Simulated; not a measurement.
**Sn: response to strain**

Sn is deformed so: equal xx and yy strain of +1 %. What stress and forces result, by LAPW, PAW and all-electron datasets made for the crystal?

Program: an electronic-structure code. Level of theory: DFT LDA, scalar-relativistic. These are calculated values, not measurements.

**1. The system as given**

The structure is tetragonal, space group I4_1/amd (No. 141). Conventional cell: a = 5.832 Å, b = 5.832 Å, c = 3.181 Å, α = 90.00°, β = 90.00°, γ = 90.00°. Sn (site symmetry -4m2) has 6 Sn at 3.02 to 3.18 Å as nearest neighbours.

Structure file:

```xyz
2
Lattice="-2.9159 2.9159 1.5906 2.9159 -2.9159 1.5906 2.9159 2.9159 -1.5906" Properties=species:S:1:pos:R:3 pbc="T T T"
Sn    0.0000    0.0000    0.0000
Sn    0.0000    2.9158    0.7953
```

Atoms are numbered in the order of the input: Sn1, Sn2.

**2. The deformed structure**

Space group I4_1/amd before, I4_1/amd after.

**3. LAPW, all electrons**

Input file input.yaml:

```yaml
crystal:
  lattice:
    - [-2.9450085, 2.9450085, 1.59065]
    - [2.9450085, -2.9450085, 1.59065]
    - [2.9450085, 2.9450085, -1.59065]
  atoms:
    - { symbol: Sn, position: [0.0, 0.0, 0.0] }
    - { symbol: Sn, position: [0.75, 0.25, 0.5] }
kpoints:
  mp_grid: { grid: [15, 15, 15] }
  band_path:
    path:
      - [0.0, 0.0, 0.0]
      - [0.0, 0.0, 0.5]
      - [-0.5, 0.5, 0.5]
      - [0.0, 0.0, 0.0]
      - [0.3229316708, 0.3229316708, -0.3229316708]
      - [-0.3229316708, 0.6770683292, 0.3229316708]
      - [-0.5, 0.5, 0.5]
      - [0.0, 0.0, 0.5]
      - [0.25, 0.25, 0.25]
    npoints: 5
scf:
  occupations: { method: fermi_dirac, width: 0.05 }
hamiltonian:
  xc: lda
  pseudopotentials: { kind: all_electron, lapw: { basis_error: 0.0005 } }
output:
  forces: true
  stress: true
  eigenvalues: true
```

On the command line:

```sh
> dft run input.yaml --threads 1 --pin off --max-ram 3072MiB --backend cpu --events-out ev --progress --plain --runs-dir out
```

The log of the run, shortened:

```text
LAPW: plane waves up to 7.668 Å⁻¹, error target 5.0e-4 eV per atom; small_component_spin mean_spin; Sn in spheres of 1.525 Å, 22 of its electrons in bands, Dirac shells []
[...]
Pseudopotentials: kind: all_electron
Pseudopotential: Sn, LAPW, valence charge 22, Koelling and Harmon's equation, gaussian nucleus
Functional definition: SPW92
[...]
Crystal: 2 atoms, lattice volume = 55.183 Å³
Basis set: ecut = 224.0264886827825 eV, 419 PW (Γ), FFT grids on a1+a2, a2, a3, exchange–correlation at level 2
Bands: 27, of which v1, the nominal top of the filled ones, is band 22 counted from 1 (21 counted from 0)
Symmetry: 16 space group operations
Space group: I41/amd (ITA 141), of the structure as read, at distance tolerance 3.8e-5 Å
k-points: 288 of 3375
[...]
SCF iter   1: F=—  HF=-335889.861313 eV  |F-HF|=—  |Δ(HF+E_count)|=         —  Δρ=9.32e-3  dr2=3.38e-2  ethr=7.64e-5  ⟨swp⟩=3.1  Hψ=53377  notcnv=0
[...]
SCF iter   8: F=-335889.827648 eV  HF=-335889.827648 eV  |F-HF|=3.78e-9  |Δ(HF+E_count)|=   9.76e-8  Δρ=5.25e-6  dr2=1.11e-8  ethr=8.26e-10  ⟨swp⟩=2.0  Hψ=23186  notcnv=0
[...]
NSCF: frozen V_eff on 41 k-points
SCF converged after 8 iterations
Free energy (F): -335889.827648 eV
[...]
E sigma→0 (E₀):  -335889.823891 eV
Entropy (-TS):   -0.007513 eV (-3.757 meV/atom)
Fermi energy:    13.036299 eV
[...]
--- Forces (eV/Å), atoms counted from 1 ---
  atom   1  Sn     0.00000000    -0.00000000     0.00000000
  atom   2  Sn     0.00000000    -0.00000000     0.00000000
[...]
--- Stress (GPa, compression-positive) ---
       -2.598926       0.000000       0.000000
        0.000000      -2.598926      -0.000000
        0.000000      -0.000000      -3.088079
  P = ⅓ Tr σ = -2.7620 GPa (-27.620 kbar)
--- Band table (eV; the first three rows and the last of 288) ---
  k-point 0: bands = ["-115.8584", "-115.8577", "-71.7833", "-71.7831", "-71.7736", "-71.7736", "-71.7669", "-71.7669", "-8.4517", "-8.3781", "-8.3286", "-8.3253", "-8.1710", "-8.1710", "-8.1612", "-8.1612", "-8.0822", "-7.9787", "2.0041", "9.1428", "11.0948", "11.0948", "16.1309", [...]
[...]
```

Wall time 53 s (1 thread of Intel Xeon Platinum 8488C (Sapphire Rapids), shared host); peak memory 0.89 GiB.

This run gives: pressure -2.76 GPa; no gap.

**4. Frozen-core PAW**

Input file input.yaml:

```yaml
crystal:
  lattice:
    - [-2.9450085, 2.9450085, 1.59065]
    - [2.9450085, -2.9450085, 1.59065]
    - [2.9450085, 2.9450085, -1.59065]
  atoms:
    - { symbol: Sn, position: [0.0, 0.0, 0.0] }
    - { symbol: Sn, position: [0.75, 0.25, 0.5] }
kpoints:
  mp_grid: { grid: [15, 15, 15] }
scf:
  occupations: { method: fermi_dirac, width: 0.05 }
hamiltonian:
  xc: lda
  pseudopotentials: { kind: paw }
output:
  forces: true
  stress: true
  eigenvalues: true
  efg: { contact_densities: true }
```

On the command line:

```sh
> dft run input.yaml --threads 1 --pin off --max-ram 3072MiB --backend cpu --events-out ev --progress --plain --runs-dir out
```

The log of the run, shortened:

```text
Sn: output.efg is read without spin–orbit coupling, which moves field gradients at and beside such atoms by some per cent and up to a factor of two; PAW files take it under magnetization.noncollinear and magnetization.spin_orbit
[...]
Pseudopotentials: kind: paw
Pseudopotential: Sn, paw, valence charge 14, recommended cutoff 420 eV (normal)
[... 1 set-up line as earlier in the session ...]
[...]
Crystal: 2 atoms, lattice volume = 55.183 Å³
Basis set: ecut = 420 eV, 1109 PW (Γ)
Bands: 18, of which v1, the nominal top of the filled ones, is band 14 counted from 1 (13 counted from 0)
[... 2 set-up lines as earlier in the session ...]
k-points: 288 of 3375
[...]
SCF iter   1: F=—  HF=-11759.053372 eV  |F-HF|=—  |Δ(HF+E_count)|=         —  Δρ=6.45e-3  dr2=1.03e-2  ethr=1.77e-3  ⟨swp⟩=6.0  Hψ=26623  notcnv=0
[...]
  atom   1  Sn     0.00000000     0.00000000     0.00000000
  atom   2  Sn     0.00000000     0.00000000     0.00000000
[...]
--- Stress (GPa, compression-positive) ---
       -2.612257       0.000000       0.000000
        0.000000      -2.612257       0.000000
        0.000000      -0.000000      -3.102355
  P = ⅓ Tr σ = -2.7756 GPa (-27.756 kbar)
--- PAW observables at the nuclei: V_zz in 10²¹ V/m², potentials from the cell's mean, atoms counted from 1 ---
  atom   1  Sn V_zz =    +4.046531   η = 0.0000   by run symmetry: allowed
            electrostatic potential = -8173.905166 V   contact ρ = 1231489.252559 e/Å³
  atom   2  Sn V_zz =    +4.046531   η = 0.0000   by run symmetry: allowed
            electrostatic potential = -8173.905166 V   contact ρ = 1231489.252559 e/Å³
--- Band table (eV; the first three rows and the last of 288) ---
  k-point 0: bands = ["-11.3672", "-11.2959", "-11.2447", "-11.2432", "-11.0891", "-11.0891", "-11.0792", "-11.0792", "-10.9989", "-10.8955", "-0.8973", "6.2394", "8.1939", "8.1939", "13.2285", "16.1491", "16.1491", "16.9212"]
[...]
```

It took 11 s on 1 thread of Intel Xeon Platinum 8488C (Sapphire Rapids), shared host; peak memory 0.55 GiB.

Result: pressure -2.78 GPa; no gap; Vzz Sn1 4.05 (η = 0.00) (10²¹ V/m²).

**5. Datasets made for this crystal**

Changes to input.yaml since step 4:

```diff
@@ -14,3 +14,3 @@
   xc: lda
-  pseudopotentials: { kind: paw }
+  pseudopotentials: { kind: all_electron, datasets: crystal }
 output:
```

On the command line:

```sh
> dft run input.yaml --threads 1 --pin off --max-ram 3072MiB --backend cpu --events-out ev --progress --plain --runs-dir out
```

The log of the run, shortened:

```text
[...]
band count auto-derived: 20 (N_el = 28.0; filled up to band 14; 18 by the electrons, moments and atoms)
Sn: output.efg is read without spin–orbit coupling, which moves field gradients at and beside such atoms by some per cent and up to a factor of two; PAW files take it under magnetization.noncollinear and magnetization.spin_orbit
[...]
[... 1 set-up line as earlier in the session ...]
Pseudopotential: Sn, paw, valence charge 14, recommended cutoff 240 eV (normal), Koelling and Harmon's equation, gaussian nucleus
[... 1 set-up line as earlier in the session ...]
[...]
Crystal: 2 atoms, lattice volume = 55.183 Å³
Basis set: ecut = 240 eV, 453 PW (Γ)
Bands: 20, of which v1, the nominal top of the filled ones, is band 14 counted from 1 (13 counted from 0)
[... 2 set-up lines as earlier in the session ...]
k-points: 288 of 3375
[...]
  atom   1  Sn     0.00000000     0.00000000     0.00000000
  atom   2  Sn     0.00000000     0.00000000     0.00000000
[...]
--- Stress (GPa, compression-positive) ---
       -2.598765       0.000000       0.000000
        0.000000      -2.598765      -0.000000
        0.000000       0.000000      -3.088152
  P = ⅓ Tr σ = -2.7619 GPa (-27.619 kbar)
--- PAW observables at the nuclei: V_zz in 10²¹ V/m², potentials from the cell's mean, atoms counted from 1 ---
  atom   1  Sn V_zz =    +4.098587   η = 0.0000   by run symmetry: allowed
            electrostatic potential = -8169.891526 V   contact ρ = 1231371.883728 e/Å³
  atom   2  Sn V_zz =    +4.098587   η = 0.0000   by run symmetry: allowed
            electrostatic potential = -8169.891526 V   contact ρ = 1231371.883728 e/Å³
--- Band table (eV; the first three rows and the last of 288) ---
  k-point 0: bands = ["-8.4520", "-8.3779", "-8.3288", "-8.3250", "-8.1709", "-8.1709", "-8.1610", "-8.1610", "-8.0823", "-7.9790", "2.0041", "9.1429", "11.0948", "11.0948", "16.1309", "19.0493", "19.0493", "19.8232"]
[...]
```

Wall time 28 s (1 thread of Intel Xeon Platinum 8488C (Sapphire Rapids), shared host); peak memory 0.81 GiB.

In short: pressure -2.76 GPa; no gap; Vzz Sn1 4.10 (η = 0.00) (10²¹ V/m²).

**6. Side by side**

Stress (GPa, compression positive):

```
          method     xx     yy     zz    yz    xz    xy
            LAPW  -2.60  -2.60  -3.09  0.00  0.00  0.00
             PAW  -2.61  -2.61  -3.10  0.00  0.00  0.00
crystal datasets  -2.60  -2.60  -3.09  0.00  0.00  0.00
```

| method | pressure (GPa) | Vzz Sn1 (10²¹ V/m²) | SCF cycles, all passes |
| --- | --- | --- | --- |
| LAPW | -2.76 | – | 8 |
| PAW | -2.78 | 4.05 | 7 |
| crystal datasets | -2.76 | 4.10 | 8 |

**7. What came out**

| quantity | value |
| --- | --- |
| pressure | LAPW -2.76, PAW -2.78, crystal datasets -2.76 GPa |
| largest shear or deviatoric stress (LAPW) | 0.33 GPa |

In words: The largest part of the stress beyond the pressure is 0.33 GPa in size, in the zz component; the atoms are carried along and not relaxed. No run of the undeformed cell stands beside it, so the pressure holds what the given cell had before the change. PAW: stress within 0.01 GPa of LAPW. Crystal datasets: stress within 0.01 GPa of LAPW.
